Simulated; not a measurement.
# MgO2: the cost of one run

Computed with an electronic-structure code (DFT PBE, scalar-relativistic, plane waves, PAW, unless a step's input says otherwise).

## 1. The starting structure

Symmetry: Pa-3, No. 205, cubic system. The conventional cell has a = 4.829 Å, b = 4.829 Å, c = 4.829 Å, α = 90.00°, β = 90.00°, γ = 90.00°. Around Mg (site symmetry -3) lie 6 O at 2.07 Å. O (site symmetry 3) is surrounded by 1 O at 1.50 Å and 3 Mg at 2.07 Å.

Structure file:

```
Mg O
1.0
    -4.82861    4.82861    4.82861
     4.82861   -4.82861    4.82861
     4.82861    4.82861   -4.82861
Mg O
16 32
Direct
  0.50000 0.25000 0.25000
  0.00000 0.75000 0.25000
  0.00000 0.25000 0.75000
  0.50000 0.75000 0.75000
  0.75000 0.25000 0.00000
  0.25000 0.75000 0.00000
  0.25000 0.25000 0.50000
  0.75000 0.75000 0.50000
  0.75000 0.00000 0.25000
  0.25000 0.50000 0.25000
  0.25000 0.00000 0.75000
  0.75000 0.50000 0.75000
  0.00000 0.00000 0.00000
  0.50000 0.50000 0.00000
  0.50000 0.00000 0.50000
  0.00000 0.50000 0.50000
  0.00000 0.16058 0.25000
  0.50000 0.66058 0.25000
  0.50000 0.16058 0.75000
  0.00000 0.66058 0.75000
  0.16058 0.25000 0.00000
  0.66058 0.75000 0.00000
  0.66058 0.25000 0.50000
  0.16058 0.75000 0.50000
  0.25000 0.00000 0.16058
  0.75000 0.50000 0.16058
  0.75000 0.00000 0.66058
  0.25000 0.50000 0.66058
  0.58942 0.08942 0.08942
  0.08942 0.58942 0.08942
  0.08942 0.08942 0.58942
  0.58942 0.58942 0.58942
  0.41058 0.41058 0.41058
  0.91058 0.91058 0.41058
  0.91058 0.41058 0.91058
  0.41058 0.91058 0.91058
  0.25000 0.00000 0.33942
  0.75000 0.50000 0.33942
  0.75000 0.00000 0.83942
  0.25000 0.50000 0.83942
  0.33942 0.25000 0.00000
  0.83942 0.75000 0.00000
  0.83942 0.25000 0.50000
  0.33942 0.75000 0.50000
  0.00000 0.33942 0.25000
  0.50000 0.83942 0.25000
  0.50000 0.33942 0.75000
  0.00000 0.83942 0.75000
```

The runs take a perfect supercell of 48 atoms; the defect goes to fractional position (0.417, 0.417, 0.583).

## 2. The perfect supercell

input.yaml reads:

```yaml
crystal:
  lattice:
    - [-4.828612, 4.828612, 4.828612]
    - [4.828612, -4.828612, 4.828612]
    - [4.828612, 4.828612, -4.828612]
  atoms:
    - { symbol: Mg, position: [0.5, 0.25, 0.25] }
    - { symbol: Mg, position: [0.0, 0.75, 0.25] }
    - { symbol: Mg, position: [0.0, 0.25, 0.75] }
    - { symbol: Mg, position: [0.5, 0.75, 0.75] }
    - { symbol: Mg, position: [0.75, 0.25, 0.0] }
    - { symbol: Mg, position: [0.25, 0.75, 0.0] }
    - { symbol: Mg, position: [0.25, 0.25, 0.5] }
    - { symbol: Mg, position: [0.75, 0.75, 0.5] }
    - { symbol: Mg, position: [0.75, 0.0, 0.25] }
    - { symbol: Mg, position: [0.25, 0.5, 0.25] }
    - { symbol: Mg, position: [0.25, 0.0, 0.75] }
    - { symbol: Mg, position: [0.75, 0.5, 0.75] }
    - { symbol: Mg, position: [0.0, 0.0, 0.0] }
    - { symbol: Mg, position: [0.5, 0.5, 0.0] }
    - { symbol: Mg, position: [0.5, 0.0, 0.5] }
    - { symbol: Mg, position: [0.0, 0.5, 0.5] }
    - { symbol: O, position: [0.0, 0.160576, 0.25] }
    - { symbol: O, position: [0.5, 0.660576, 0.25] }
    - { symbol: O, position: [0.5, 0.160576, 0.75] }
    - { symbol: O, position: [0.0, 0.660576, 0.75] }
    - { symbol: O, position: [0.160576, 0.25, 0.0] }
    - { symbol: O, position: [0.660576, 0.75, 0.0] }
    - { symbol: O, position: [0.660576, 0.25, 0.5] }
    - { symbol: O, position: [0.160576, 0.75, 0.5] }
    - { symbol: O, position: [0.25, 0.0, 0.160576] }
    - { symbol: O, position: [0.75, 0.5, 0.160576] }
    - { symbol: O, position: [0.75, 0.0, 0.660576] }
    - { symbol: O, position: [0.25, 0.5, 0.660576] }
    - { symbol: O, position: [0.589424, 0.089424, 0.089424] }
    - { symbol: O, position: [0.089424, 0.589424, 0.089424] }
    - { symbol: O, position: [0.089424, 0.089424, 0.589424] }
    - { symbol: O, position: [0.589424, 0.589424, 0.589424] }
    - { symbol: O, position: [0.410576, 0.410576, 0.410576] }
    - { symbol: O, position: [0.910576, 0.910576, 0.410576] }
    - { symbol: O, position: [0.910576, 0.410576, 0.910576] }
    - { symbol: O, position: [0.410576, 0.910576, 0.910576] }
    - { symbol: O, position: [0.25, 0.0, 0.339424] }
    - { symbol: O, position: [0.75, 0.5, 0.339424] }
    - { symbol: O, position: [0.75, 0.0, 0.839424] }
    - { symbol: O, position: [0.25, 0.5, 0.839424] }
    - { symbol: O, position: [0.339424, 0.25, 0.0] }
    - { symbol: O, position: [0.839424, 0.75, 0.0] }
    - { symbol: O, position: [0.839424, 0.25, 0.5] }
    - { symbol: O, position: [0.339424, 0.75, 0.5] }
    - { symbol: O, position: [0.0, 0.339424, 0.25] }
    - { symbol: O, position: [0.5, 0.839424, 0.25] }
    - { symbol: O, position: [0.5, 0.339424, 0.75] }
    - { symbol: O, position: [0.0, 0.839424, 0.75] }
basis:
  ecutwfc: 420
  fft_grid_basis: typed
kpoints:
  mp_grid: { grid: [2, 2, 2] }
hamiltonian:
  xc: pbe
  pseudopotentials: { kind: paw }
scf:
  occupations: { method: gaussian, width: 0.05 }
output:
  forces: true
  stress: false
  eigenvalues: true
  bader: false
  write_density: true
  volumetric_format: npy
```

Command:

```console
> dft run input.yaml --threads 4 --pin off --max-ram 10240MiB --backend cpu --events-out ev --progress --plain --runs-dir out
```

What time and memory should one allow on 4 threads of Arm Neoverse N1, shared host?

About 7.4 s, with a peak of 1.5 GiB.
